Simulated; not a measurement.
# CH3AlF2S: reading failed and doubtful runs

3 inputs were typed for CH3AlF2S. Each is run as it stands; the log then has to tell whether the result can be used.

Method: the settings change from run to run; program: unnamed code, Gaussian basis.

### 1 The molecule

The structure was relaxed beforehand with PBE0-D4 in a triple-zeta def2 set.

SMILES `FC[S][AlH][F]`, 8 atoms, charge 0, spin multiplicity 1.

Atoms are counted from 1 here; the program's logs count them from 0.

Bond lengths: F1–C2 1.480 Å, C2–S3 1.781 Å, C2–H6 1.088 Å, C2–H7 1.088 Å, S3–Al4 2.248 Å, Al4–F5 1.651 Å, Al4–H8 1.568 Å. Angles: F1–C2–S3 106.2°, F1–C2–H6 104.0°, F1–C2–H7 103.6°, S3–C2–H6 114.3°, S3–C2–H7 114.7°, H6–C2–H7 112.5°, C2–S3–Al4 79.6°, S3–Al4–F5 116.5°, S3–Al4–H8 121.6°, F5–Al4–H8 118.2°.

### 2 Try 1

File in.yaml:

```yaml
crystal:
  periodic: [false, false, false]
  atoms:
    - {symbol: F, position_ang: [-0.495906, 0.275513, 0.894589]}
    - {symbol: C, position_ang: [0.888767, 0.689255, 0.573065]}
    - {symbol: S, position_ang: [1.362306, -0.242967, -0.868754]}
    - {symbol: Al, position_ang: [-0.803392, -0.821290, -0.704188]}
    - {symbol: F, position_ang: [-1.879667, 0.105889, -1.545754]}
    - {symbol: H, position_ang: [1.452569, 0.443655, 1.470058]}
    - {symbol: H, position_ang: [0.805625, 1.762258, 0.414180]}
    - {symbol: H, position_ang: [-1.238103, -2.269314, -0.289093]}
basis:
  gaussian: {orbitals: "6-31++G**"}
magnetization: {spin_polarized: true, initial_magnetization: 1}
hamiltonian: {xc: {name: B3LYP5}}
scf: {lower_state_search: off}
output: {forces: true}
```

Launch:

```bash
> dft run in.yaml --threads 2 --pin off --events-out ev --progress --plain --max-ram 4352MiB
```

The program printed:

```text
Error: a molecule whose nuclei and cores have a total charge of 56 cannot have a net charge of 0 together with 1 unpaired electrons
```

Wall time 0.05 s (2 threads of Arm Neoverse V1, shared host).

**Diagnosis.** Refused before any calculation. The number of unpaired electrons doesn't fit the electron count. To mend it, make charge and initial_magnetization agree: an even electron count takes an even number of unpaired electrons.

### 3 Try 2

File in.yaml:

```yaml
crystal:
  periodic: [false, false, false]
  atoms:
    - {symbol: F, position_ang: [-1.090993, 0.606128, 1.968095]}
    - {symbol: C, position_ang: [1.955287, 1.516361, 1.260743]}
    - {symbol: S, position_ang: [2.997074, -0.534527, -1.911259]}
    - {symbol: Al, position_ang: [-1.767463, -1.806838, -1.549213]}
    - {symbol: F, position_ang: [-4.135268, 0.232956, -3.400659]}
    - {symbol: H, position_ang: [3.195652, 0.976040, 3.234128]}
    - {symbol: H, position_ang: [1.772375, 3.876967, 0.911195]}
    - {symbol: H, position_ang: [-2.723827, -4.992490, -0.636006]}
basis:
  gaussian: {orbitals: def2-mTZVPP, fitting: {mean_field: cc-pVTZ-jkfit}}
hamiltonian: {xc: {name: r2SCAN0}}
output: {forces: true}
```

Launched as before.

The program printed:

```text
Functional definition: r2SCAN0
  name "r2SCAN0"
  cite "Bursch, Neugebauer, Ehlert & Grimme, J. Chem. Phys. 156, 134105 (2022) doi:10.1063/5.0086040"
  cite "Furness, Kaplan, Ning, Perdew & Sun, J. Phys. Chem. Lett. 11, 8208 (2020) doi:10.1021/acs.jpclett.0c02405"
  cite "Furness, Kaplan, Ning, Perdew & Sun, J. Phys. Chem. Lett. 11, 9248 (2020) doi:10.1021/acs.jpclett.0c03077"
  parent r2scan
  parameter a = 0.25
  parameter k0 = 0.174
  parameter k1 = 0.065
  parameter a1 = 4.9479
  exchange = (1 - a)*r2scan_x(k0 = k0, k1 = k1, a1 = a1) + a*exact_x
  correlation = r2scan_c
569 factors; integrals over basis functions are off by at most 3.2e-1 eV
mean field evaluation 1: about -23884.5673 eV, gradient 8.5e1 eV
mean field evaluation 2: about -23143.1155 eV, gradient 3.5e2 eV
mean field evaluation 4: about -23311.3167 eV, gradient 2.7e2 eV
mean field evaluation 8: about -23918.3280 eV, gradient 9.1e0 eV
mean field evaluation 16: about -23919.2939 eV, gradient 4.9e-2 eV
mean field evaluation 32: about -23919.2988 eV, gradient 1.4e-4 eV
mean field evaluation 64: about -23919.2981 eV, gradient 6.9e-2 eV
mean field evaluation 96: about -23919.2247 eV, gradient 1.2e0 eV
mean field evaluation 128: about -23917.7377 eV, gradient 1.5e1 eV
mean field evaluation 160: about -23919.2373 eV, gradient 3.0e-1 eV
mean field evaluation 192: about -23919.3096 eV, gradient 2.0e-1 eV
mean field evaluation 224: about -23913.1834 eV, gradient 4.6e1 eV
mean field evaluation 256: about -23919.2466 eV, gradient 7.3e-1 eV
mean field evaluation 288: about -23919.2576 eV, gradient 5.9e-1 eV
mean field evaluation 320: about -23919.2712 eV, gradient 3.2e0 eV
Error: SIGTERM received: run cancelled behind 328 evaluations of the mean field
```

Wall time 91 s (2 threads of Arm Neoverse V1, shared host).

Diagnosis: The run hit its time limit. The geometry is stretched to more than twice its size. The shortest distance is 2.39 Å (C2–H6), against 1.09 Å in the relaxed molecule. To mend it, use the relaxed coordinates.

### 4 Try 3

File in.yaml:

```yaml
crystal:
  periodic: [false, false, false]
  atoms:
    - {symbol: F, position_ang: [-0.495906, 0.275513, 0.894589]}
    - {symbol: C, position_ang: [0.888767, 0.689255, 0.573065]}
    - {symbol: S, position_ang: [1.362306, -0.242967, -0.868754]}
    - {symbol: Al, position_ang: [-0.803392, -0.821290, -0.704188]}
    - {symbol: F, position_ang: [-1.879667, 0.105889, -1.545754]}
    - {symbol: H, position_ang: [1.452569, 0.443655, 1.470058]}
    - {symbol: H, position_ang: [0.805625, 1.762258, 0.414180]}
    - {symbol: H, position_ang: [-1.238103, -2.269314, -0.289093]}
basis:
  gaussian: {orbitals: aug-cc-pVTZ, fitting: {mean_field: cc-pVTZ-jkfit}}
total_charge: -1
magnetization: {spin_polarized: true, initial_magnetization: 1}
hamiltonian: {xc: {name: HF}}
correlation: {method: mp2, frozen_orbitals: {F: 0}}
accuracy: high
```

The command is unchanged.

The program printed:

```text
Functional definition: HF
  name "HF"
  cite "Fock, Z. Phys. 61, 126 (1930) doi:10.1007/BF01340294"
  parent pbe
  exchange = exact_x
  correlation = 0
Error: "frozen_orbitals" has no count for C
```

Run time: 0.05 s. Hardware: 2 threads of Arm Neoverse V1, shared host.

What is wrong: The program refused the input. Frozen orbitals are typed for one element alone, and the program wants a count for each. It also asks for charge -1 and multiplicity 2, another species or state than the molecule above. To mend it, leave frozen_orbitals out, or give every element a count that its core really has, and set charge and spin to those of the species named.

### 5 Summary

```
try                level    ended                                                                                    cause    time
  1     B3LYP5/6-31++G**  refused                          the number of unpaired electrons doesn't fit the electron count  0.05 s
  2  r2SCAN0/def2-mTZVPP  timeout                                    the geometry is stretched to more than twice its size    91 s
  3      MP2/aug-cc-pVTZ  refused  frozen orbitals are typed for one element alone, and the program wants a count for each  0.05 s
```

2 refused, 1 timeout. A refusal costs next to no computing time.
